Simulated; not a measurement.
# Rb2CoF6 (Fm-3m): one cell, many starting occupations (series 2), part 2 of 4

Task: map the metastable states of Rb2CoF6 (Fm-3m) by varying the start. Cell and atoms stay fixed.

DFT LDA+U (U_eff = 2 eV on Co d), plane waves, PAW.

**3. Random orbitals: single harmonics, second filling**

Input file input.yaml:

```yaml
crystal:
  lattice:
    - [0.0, 4.22999968, 4.22999968]
    - [4.22999968, 0.0, 4.22999968]
    - [4.22999968, 4.22999968, 0.0]
  atoms:
    - { symbol: Rb, position: [0.25, 0.25, 0.25] }
    - { symbol: Rb, position: [0.75, 0.75, 0.75] }
    - { symbol: Co, position: [0.0, 0.0, 0.0], spin: 3.0 }
    - { symbol: F, position: [0.805, 0.195, 0.195] }
    - { symbol: F, position: [0.195, 0.805, 0.195] }
    - { symbol: F, position: [0.195, 0.805, 0.805] }
    - { symbol: F, position: [0.805, 0.195, 0.805] }
    - { symbol: F, position: [0.195, 0.195, 0.805] }
    - { symbol: F, position: [0.805, 0.805, 0.195] }
basis:
  ecutwfc: 420
  ecutrho_ratio: 4
kpoints:
  mp_grid: { grid: [4, 4, 4] }
hamiltonian:
  xc: lda
  hubbard:
    sites:
      - { site: 2, l: d, u_eff: 2.0, starting_ns: [{ spin: up, occupation_matrix: s2up }, { spin: down, occupation_matrix: s2down }] }
    occupation_matrices:
      s2up:
        matrix:
          - [0.97, 0.0, 0.0, 0.0, 0.0]
          - [0.0, 0.97, 0.0, 0.0, 0.0]
          - [0.0, 0.0, 0.97, 0.0, 0.0]
          - [0.0, 0.0, 0.0, 0.97, 0.0]
          - [0.0, 0.0, 0.0, 0.0, 0.02]
      s2down:
        matrix:
          - [0.02, 0.0, 0.0, 0.0, 0.0]
          - [0.0, 0.02, 0.0, 0.0, 0.0]
          - [0.0, 0.0, 0.02, 0.0, 0.0]
          - [0.0, 0.0, 0.0, 0.02, 0.0]
          - [0.0, 0.0, 0.0, 0.0, 0.97]
    ns_hold: { iters: 5 }
scf:
  occupations: { method: gaussian, width: 0.05 }
  lower_state_search: "off"
  max_iter: 150
output:
  forces: true
  stress: true
  eigenvalues: true
  populations: true
  hubbard: { sites: [{ site: 2, l: d }] }
magnetization:
  spin_polarized: true
```

The typed matrices put 0.97 on the chosen orbitals and 0.02 on the others, and are held for 5 cycles.

Run with:

```
$ dft run input.yaml --threads 4 --pin off --max-ram 6144MiB --backend cpu --events-out ev --progress --plain --runs-dir out
```

What it wrote:

```text
Warning: crystal.symmetry: narrowed to the stabiliser of the occupation matrices — unitary ops 48 → 16; lowered by the specified shell (site 2, l: d); largest admitted image defect 8.9e-16, smallest excluded 9.5e-1 — at a splitting's scale: the group the occupation matrices' own texture admits
Warning: RAYON_NUM_THREADS=4 ignored (pool sized by the plan → 4); use --threads N
Rb: projections on atomic orbitals take those of the free atom [Ar 3d10] 4s2 4p6 5s1, of charge +0.00 (hamiltonian.pseudopotentials.projection_atoms); the dataset's partial waves leave at most 2.5e-6 of an orbital's norm unspanned inside its sphere
Co: projections on atomic orbitals take those of the free atom [Ne] 3s2 3p6 3d7 4s2, of charge +0.00 (hamiltonian.pseudopotentials.projection_atoms); the dataset's partial waves leave at most 1.4e-6 of an orbital's norm unspanned inside its sphere
F: projections on atomic orbitals take those of the free atom [He] 2s2 2p5, of charge +0.00 (hamiltonian.pseudopotentials.projection_atoms); the dataset's partial waves leave at most 1.6e-8 of an orbital's norm unspanned inside its sphere
Engine: dft, x86_64-unknown-linux-gnu
Pseudopotentials: kind: paw
Pseudopotential: Rb, paw, valence charge 9, recommended cutoff 420 eV (normal), Rb.paw
Pseudopotential: Co, paw, valence charge 17, recommended cutoff 420 eV (normal), Co.paw
Pseudopotential: F, paw, valence charge 7, recommended cutoff 420 eV (normal), F.paw
Functional definition: SPW92
  exchange = slater_x
  correlation = pw_c
Crystal: 9 atoms, lattice volume = 151.374 Å³
Basis set: ecut = 420 eV, 2891 PW (Γ)
Bands: 49, of which v1, the nominal top of the filled ones, is band 39 counted from 1 (38 counted from 0)
Symmetry: 16 space group operations
k-points: 13 of 64
Non-local potential: Rb, projectors of the file, l = 0: 3, l = 1: 2, l = 2: 2
Non-local potential: Co, projectors of the file, l = 0: 3, l = 1: 2, l = 2: 3, l = 3: 1
Non-local potential: F, projectors of the file, l = 0: 2, l = 1: 2, l = 2: 1
PAW form: soft (Blöchl's): semilocal exchange-correlation on the pseudo side does not see the compensation charge
PAW frozen core: Rb, regenerated for the run's functional, and the local potential with it (the file was generated under x = pbe(κ = 0.804, μ = 0.2195149727645171), c = pbe(β = 0.06672455060314922))
PAW frozen core: Co, regenerated for the run's functional, and the local potential with it (the file was generated under x = pbe(κ = 0.804, μ = 0.2195149727645171), c = pbe(β = 0.06672455060314922))
PAW frozen core: F, regenerated for the run's functional, and the local potential with it (the file was generated under x = pbe(κ = 0.804, μ = 0.2195149727645171), c = pbe(β = 0.06672455060314922))
PAW one-centre angular grid: Rb, 110 points (default); XC on 64 Gauss nodes
PAW one-centre angular grid: Co, 590 points (default); XC on 64 Gauss nodes
PAW one-centre angular grid: F, 110 points (default); XC on 64 Gauss nodes
Initial density: superposition of atomic densities (chi_scale 0.1, normalization cell, long waves kept (reshape's long-wave potential 0.00 eV rms))
Starting moments: Σ|m| = 3 μB on 1 of 9 sites
Initial wavefunctions: pseudopotential atomic-orbital guess
Functional: x = slater, c = lda
SCF iter   1: F=—  HF=-16179.542727 eV  |F-HF|=—  |Δ(HF+E_count)|=         —  Δρ=2.30e-1 (↑8.78e-2 ↓2.30e-1)  dr2=1.00e2  dr2_m=1.18e1  M=0.367 μB ∫|m|=0.810 μB  β_m=0.30  ethr=3.10e-3  ⟨swp⟩=7.4  Hψ=5886  notcnv=0  defer=5
preconditioner: auto → Kerker (q_TF=auto, 2.438 Å⁻¹)  [metal: Δε(μ)=0.009 eV  Ē_g=14.269 eV  σ=0.050 eV  W_gap=0.10  n_scr=26 (ndim 8)  ℏωp=24.3 eV  f_vac=0.138  D(μ)=23.50/eV (n_scr^D=338)]
spin=Collinear: Kerker preconditioning applied to the charge; magnetization (m = ρ↑ − ρ↓) channel mixes plain (no charge-response kernel on spin).
SCF iter   2: F=—  HF=-16168.106806 eV  |F-HF|=—  |Δ(HF+E_count)|=    1.14e1  Δρ=8.18e-2 (↑8.18e-2 ↓3.38e-2)  dr2=9.20e0  dr2_m=1.75e0  M=1.000 μB ∫|m|=1.473 μB  β_m=0.30  ethr=3.10e-3  ⟨swp⟩=4.0  Hψ=3438  notcnv=0  defer=78
SCF iter   3: F=—  HF=-16166.608096 eV  |F-HF|=—  |Δ(HF+E_count)|=    1.50e0  Δρ=4.06e-2 (↑4.06e-2 ↓2.52e-2)  dr2=3.34e0  dr2_m=8.23e-1  M=1.000 μB ∫|m|=1.494 μB  β_m=0.30  ethr=3.10e-3  ⟨swp⟩=3.0  Hψ=2806  notcnv=0  defer=80
SCF iter   4: F=—  HF=-16165.871400 eV  |F-HF|=—  |Δ(HF+E_count)|=   7.37e-1  Δρ=2.69e-2 (↑1.14e-2 ↓2.69e-2)  dr2=9.83e-1  dr2_m=3.61e-1  M=1.000 μB ∫|m|=1.498 μB  β_m=0.30  ethr=3.10e-3  ⟨swp⟩=3.1  Hψ=2844  notcnv=0  defer=88
SCF iter   5: F=—  HF=-16165.744094 eV  |F-HF|=—  |Δ(HF+E_count)|=   1.27e-1  Δρ=3.39e-2 (↑3.39e-2 ↓1.22e-2)  dr2=2.16e0  dr2_m=2.47e-1  M=1.000 μB ∫|m|=1.417 μB  β_m=0.30  ethr=1.28e-3  ⟨swp⟩=3.0  Hψ=2543  notcnv=0  defer=88
Mixer restart at iter 5: flushing history
spin-set hold released at iteration 5 (site moments contracting): the magnetisation degrees of freedom join the quasi-Newton model from the next iteration; the mixer history was flushed
SCF iter   6: F=—  HF=-16165.426817 eV  |F-HF|=—  |Δ(HF+E_count)|=   3.17e-1  Δρ=1.11e-2 (↑9.78e-3 ↓1.11e-2)  dr2=1.75e-1  dr2_m=1.15e-1  M=1.000 μB ∫|m|=1.439 μB  β_m=0.30  ethr=1.28e-3  ⟨swp⟩=3.0  Hψ=2720  notcnv=0  defer=88
Mixer restart at iter 6: flushing history
SCF iter   7: F=—  HF=-16166.456047 eV  |F-HF|=—  |Δ(HF+E_count)|=         —  Δρ=1.06e-2 (↑9.56e-3 ↓1.06e-2)  dr2=1.32e-1  dr2_m=1.19e-1  M=1.000 μB ∫|m|=1.362 μB  β_m=0.30  ethr=2.27e-4  ⟨swp⟩=2.0  Hψ=1547  notcnv=0  defer=88
SCF iter   8: F=—  HF=-16167.140317 eV  |F-HF|=—  |Δ(HF+E_count)|=   6.84e-1  Δρ=1.03e-2 (↑8.85e-3 ↓1.03e-2)  dr2=9.79e-2  dr2_m=1.13e-1  M=1.000 μB ∫|m|=1.289 μB  β_m=0.65  ethr=1.72e-4  ⟨swp⟩=2.0  Hψ=1238  notcnv=0  defer=88
[... 1 line left out ...]
SCF iter  10: F=—  HF=-16167.897442 eV  |F-HF|=—  |Δ(HF+E_count)|=   5.87e-3  Δρ=2.97e-3 (↑1.81e-3 ↓2.97e-3)  dr2=2.63e-2  dr2_m=6.10e-4  M=1.000 μB ∫|m|=1.059 μB  β_m=0.88  ethr=3.89e-5  ⟨swp⟩=1.5  Hψ=1760  notcnv=0  defer=88
SCF iter  11: F=—  HF=-16167.897843 eV  |F-HF|=—  |Δ(HF+E_count)|=   4.00e-4  Δρ=2.09e-3 (↑1.78e-3 ↓2.09e-3)  dr2=1.88e-2  dr2_m=5.31e-5  M=1.000 μB ∫|m|=1.061 μB  β_m=0.71  ethr=3.41e-5  ⟨swp⟩=2.0  Hψ=2310  notcnv=0  defer=88
SCF iter  12: F=—  HF=-16167.895673 eV  |F-HF|=—  |Δ(HF+E_count)|=   2.17e-3  Δρ=3.95e-4 (↑3.87e-4 ↓3.95e-4)  dr2=3.64e-3  dr2_m=4.58e-6  M=1.000 μB ∫|m|=1.060 μB  β_m=0.85  ethr=2.44e-5  ⟨swp⟩=2.0  Hψ=1361  notcnv=0  defer=88
SCF iter  13: F=—  HF=-16167.896901 eV  |F-HF|=—  |Δ(HF+E_count)|=   1.23e-3  Δρ=8.27e-4 (↑6.89e-4 ↓8.27e-4)  dr2=3.15e-3  dr2_m=1.32e-5  M=1.000 μB ∫|m|=1.060 μB  β_m=0.75  ethr=4.73e-6  ⟨swp⟩=2.0  Hψ=1940  notcnv=0  defer=88
SCF iter  14: F=—  HF=-16167.897064 eV  |F-HF|=—  |Δ(HF+E_count)|=   1.63e-4  Δρ=4.62e-4 (↑4.41e-4 ↓4.62e-4)  dr2=1.04e-3  dr2_m=3.76e-6  M=1.000 μB ∫|m|=1.060 μB  β_m=0.76  ethr=4.09e-6  ⟨swp⟩=2.0  Hψ=1390  notcnv=0  defer=88
SCF iter  15: F=—  HF=-16167.897071 eV  |F-HF|=—  |Δ(HF+E_count)|=   7.22e-6  Δρ=4.23e-5 (↑3.91e-5 ↓4.23e-5)  dr2=2.61e-5  dr2_m=1.54e-7  M=1.000 μB ∫|m|=1.061 μB  β_m=0.88  ethr=1.36e-6  ⟨swp⟩=2.0  Hψ=1256  notcnv=0  defer=88
SCF iter  16: F=—  HF=-16167.897080 eV  |F-HF|=—  |Δ(HF+E_count)|=   9.24e-6  Δρ=2.61e-5 (↑2.61e-5 ↓2.29e-5)  dr2=5.89e-6  dr2_m=3.30e-8  M=1.000 μB ∫|m|=1.061 μB  β_m=0.94  ethr=3.40e-8  ⟨swp⟩=2.0  Hψ=2179  notcnv=0  defer=88
SCF iter  17: F=—  HF=-16167.897080 eV  |F-HF|=—  |Δ(HF+E_count)|=   2.38e-7  Δρ=2.96e-5 (↑2.50e-5 ↓2.96e-5)  dr2=3.23e-6  dr2_m=2.05e-8  M=1.000 μB ∫|m|=1.061 μB  β_m=0.86  ethr=7.66e-9  ⟨swp⟩=2.0  Hψ=2196  notcnv=0  defer=88
SCF iter  18: F=—  HF=-16167.897080 eV  |F-HF|=—  |Δ(HF+E_count)|=   4.16e-7  Δρ=1.08e-5 (↑8.57e-6 ↓1.08e-5)  dr2=3.62e-7  dr2_m=2.79e-9  M=1.000 μB ∫|m|=1.061 μB  β_m=0.93  ethr=4.19e-9  ⟨swp⟩=2.0  Hψ=1671  notcnv=0  defer=88
SCF iter  19: F=-16167.897080 eV  HF=-16167.897080 eV  |F-HF|=8.80e-10  |Δ(HF+E_count)|=   3.85e-8  Δρ=1.11e-6 (↑1.11e-6 ↓9.48e-7)  dr2=6.23e-9  dr2_m=2.73e-10  M=1.000 μB ∫|m|=1.061 μB  ethr=1.30e-10  ⟨swp⟩=11.0  Hψ=6422  notcnv=0
WARN: hamiltonian.hubbard: on 1 of 2 specified blocks the occupation matrix of this SCF's result fails the test of the specified filling. At site 2 ↑ (sites count from 0 in the list of atoms of the cell that this SCF solves) the least filled combination of the orbitals specified full has occupation 0.430, and the fullest combination of the orbitals specified empty has occupation 0.994; the filling counts as kept where the first is at least 0.75 and exceeds the second by more than 0.25. The state of this SCF's result may not hold the specified filling, though these bounds can also misjudge a state that does. This warning does not say which state is lower in energy, or whether the specified filling is a self-consistent state at all; see hamiltonian.hubbard.sites[].starting_ns, Limitations, and scf.initial_density.shell_occupations in the input reference
SCF 1 converged in 19 iterations: F = -16167.897080 eV  dr2 = 6.23e-9
SCF converged after 19 iterations
Magnetization: 1.0000 μB (39.0000 up, 38.0000 down)
Absolute magnetization: 1.0651 μB (∫|ρ↑−ρ↓|, with the PAW one-centre terms)
Spin contamination: 0.0027 ħ² per cell (⟨S²⟩ above its minimum at these occupations)
Per-site moments (μB) at R_I (Å): [(0.002353273115377803, 1.2486527423504272), (0.0023532731153776826, 1.248652742350427), (0.679765845440344, 0.6805011985199998), (0.022989084568120783, 0.6805011985199999), (0.02298908456812078, 0.6805011985199999), (0.022989084568120703, 0.6805011985199998), (0.022989084568120793, 0.6805011985199998), (0.0462266519366836, 0.6805011985199999), (0.046226651936683495, 0.6805011985199998)]
Free energy (F): -16167.897080 eV
Harris-Foulkes:  -16167.897080 eV  (|F-HF|=8.80e-10)
Internal energy: -16167.878144 eV  (E = F + TS)
E sigma→0 (E₀):  -16167.887612 eV
Entropy (-TS):   -0.018936 eV (-2.104 meV/atom)
Fermi energy:    2.940504 eV
--- Per-component energies (eV) ---
  E_band       = -940.087329
  E_kinetic    = 2080.302256
  E_local      = -12268.491554  (includes V_loc(G=0)·N_el)
  E_nonlocal   = 1264.346457
  E_hartree    = 5014.975123
  E_xc         = -886.308802
  E_vxc        = -1086.626568  (∫ρ·V_xc dr)
  E_hubbard    = 1.445212  (on-site DFT+U / exact-exchange correction)
  E_vhub       = -4.091462  (the Hubbard potential's part of the band-sum identity)
  E_paw        = -7617.072065  (= ΣΔE_a)
  E_vpaw       = -955.485924  (= ΣTr[D̂ρ^β])
  E_aug_tail   = 0.011976  (compensation charges beyond the density's cutoff)
  E_ewald      = -3758.727026
  E_core_change = 1.640279  (= ΣΔE_core)
  E_smearing   = -0.018936  (= −TS)
  E_closure    = 0.000000  (closes the sum)
  Σ components = -16167.897080   (vs F -16167.897080, Δ=0.00e0)
--- Specified on-site occupations, and those of the state reported ---
  electrons in the specified blocks: 4.9500 specified, 6.9819 found
  site 2 (l=d) ↑: largest change of an orbital's occupation 0.9741; electrons 3.9000 specified, 3.8544 found; spectral distance 0.6708
  site 2 (l=d) ↓: largest change of an orbital's occupation 0.6423; electrons 1.0500 specified, 3.1275 found; spectral distance 1.0594
--- Forces (eV/Å), atoms counted from 1 ---
  atom   1  Rb    -0.00000000     0.00000000     0.00000000
  atom   2  Rb     0.00000000     0.00000000     0.00000000
  atom   3  Co    -0.00000000    -0.00000000     0.00000000
  atom   4  F      4.51646143     0.00000000     0.00000000
  atom   5  F      0.00000000     4.51646143     0.00000000
  atom   6  F     -4.51646143     0.00000000     0.00000000
  atom   7  F      0.00000000    -4.51646143     0.00000000
  atom   8  F      0.00000000     0.00000000     4.08009774
  atom   9  F      0.00000000     0.00000000    -4.08009774
  max |Σ_I F_I| component: 8.88e-16 eV/Å
--- Stress (GPa, compression-positive) ---
       12.995052       0.000000       0.000000
        0.000000      12.995052       0.000000
        0.000000       0.000000      11.108076
  P = ⅓ Tr σ = 12.3661 GPa (123.661 kbar)
--- Band table (eV; the first three rows and the last of 26) ---
  k-point 0 ↑: bands = ["-92.9769", "-57.1506", "-56.4611", "-56.4611", "-21.4853", "-21.3535", "-20.1431", "-19.1645", "-19.1064", "-18.9317", "-18.8861", "-18.8861", "-5.9386", "-5.9386", "-5.8863", "-5.5178", "-5.5178", "-5.5001", "-3.7290", "-3.4633", "-3.3838", "-3.3838", "-3.1867", "-3.0528", "-1.9362", "-1.7922", "-1.7922", "-0.1653", "-0.1653", "-0.0738", "0.0842", "0.1985", "0.1985", "0.7574", "0.7574", "0.9759", "1.8175", "1.8175", "2.3109", "5.7297", "6.0520", "7.9997", "10.3714", "10.4092", "11.2945", "11.3450", "11.3450", "13.4481", "13.4575"]
  k-point 1 ↑: bands = ["-92.9769", "-57.1506", "-56.4611", "-56.4611", "-21.4531", "-21.3618", "-20.1759", "-19.1638", "-19.1098", "-18.9351", "-18.8872", "-18.8839", "-5.8536", "-5.8256", "-5.7325", "-5.5396", "-5.5275", "-5.4785", "-3.7398", "-3.5315", "-3.4894", "-3.4312", "-3.1454", "-3.0922", "-1.9853", "-1.8331", "-1.7711", "-0.2216", "-0.1711", "-0.0878", "-0.0265", "0.1377", "0.1873", "0.7212", "0.7301", "0.9425", "1.7777", "1.8113", "2.2936", "5.6851", "6.0059", "8.6261", "10.7592", "10.7951", "10.9959", "11.6938", "11.7233", "12.8821", "13.1039"]
  k-point 2 ↑: bands = ["-92.9769", "-57.1506", "-56.4611", "-56.4611", "-21.4006", "-21.3892", "-20.2099", "-19.1629", "-19.1131", "-18.9380", "-18.8883", "-18.8819", "-5.7330", "-5.7048", "-5.5937", "-5.5781", "-5.4922", "-5.4667", "-3.7594", "-3.7239", "-3.5487", "-3.4480", "-3.2238", "-2.9947", "-2.0779", "-1.8342", "-1.7507", "-0.2979", "-0.1902", "-0.1465", "-0.0843", "0.1233", "0.1820", "0.6814", "0.6999", "0.9070", "1.7357", "1.8059", "2.2784", "5.6429", "5.9625", "9.6774", "10.3399", "11.4934", "11.5108", "11.8887", "11.9304", "12.4602", "12.8522"]
  k-point 12 ↓: bands = ["-92.0811", "-56.0613", "-55.7159", "-55.7159", "-21.3992", "-21.3675", "-20.1647", "-19.0463", "-19.0445", "-18.8691", "-18.8419", "-18.8419", "-5.6777", "-5.6777", "-5.6141", "-5.4703", "-5.4703", "-5.3314", "-3.5612", "-3.3107", "-3.2336", "-2.9915", "-2.9915", "-2.9006", "-1.8638", "-1.8187", "-1.8187", "-0.2499", "-0.1099", "-0.0889", "-0.0889", "0.1714", "0.1714", "0.7471", "0.7471", "0.9926", "2.5160", "2.9870", "2.9870", "5.8569", "6.5383", "9.9891", "10.4262", "11.0484", "11.1748", "12.2248", "12.5376", "12.5376", "13.3789"]
Occupation matrices written to <dir>
--- Löwdin populations: 9 sites ---
  site symbol       q [e]    m [muB]
     0     Rb      8.1571     0.0007
     1     Rb      8.1571     0.0007
     2     Co     15.5204     0.7122
     3      F      7.4935     0.0353
     4      F      7.4935     0.0353
     5      F      7.4935     0.0353
     6      F      7.4935     0.0353
     7      F      7.4677     0.0691
     8      F      7.4677     0.0691
  spilling = 0.003323 (of n_electrons = 77.000000)
--- Occupation matrices: 1 shell (run DFT+U table (all-electron-ortho-atomic); ε = 1.16e-3) ---
  Co2 d_3D: site group Oh (m-3m)
  Co2 d_3D up     Tr n = 3.8544  λ = 0.430 0.441 0.994 0.994 0.994  [x2-y2 1.00 (Eg 1.00) Eg(1.00) | z2 1.00 (Eg 1.00) Eg(1.00) | 3× xz 0.33 (T2g 1.00) T2g(1.00)]
  Co2 d_3D dn     Tr n = 3.1275  λ = 0.400 0.410 0.662 0.662 0.993  [x2-y2 1.00 (Eg 1.00) Eg(1.00) | z2 1.00 (Eg 1.00) Eg(1.00) | 2× xz 0.50 (T2g 1.00) T2g(1.00) | xy 1.00 (T2g 1.00) T2g(1.00)]
  specified occupation → Co2 d_3D up: matrix, ‖Δ‖_F = 1.2333, Tr Δ = +0.0456, displaced = 1.0458, d_λ = 0.6708; orbital distance = 1.4142
  specified occupation → Co2 d_3D dn: matrix, ‖Δ‖_F = 1.0594, Tr Δ = -2.0775, displaced = 1.0387, d_λ = 1.0594; orbital distance = 0.0000
  Tr n, λ and their labels are of the run-group-symmetrised matrices; stabiliser: 16 of 96 elements of G0×{1,Θ} (closed), max defect 1.9e-15 at τ = 2.5e-4
```

Run time: 3.5 s. Hardware: 4 threads of Intel Xeon 6975P-C (Granite Rapids), shared host; peak memory 0.65 GiB.

End state: no gap, pressure 12.4 GPa, moments in spheres Co 0.68 μB, largest force component 4.52 eV/Å, 16 symmetry operations imposed. The program reports that the typed filling wasn't kept.

The shells' filling, with natural orbitals sorted by occupation:

```csv
shell,channel,electrons,over 0.8,0.2 to 0.8,under 0.2
Co 3d (atom 3),up,3.85,3,2,0
Co 3d (atom 3),down,3.13,1,4,0
```

(Part 2 of 4 ends here.)
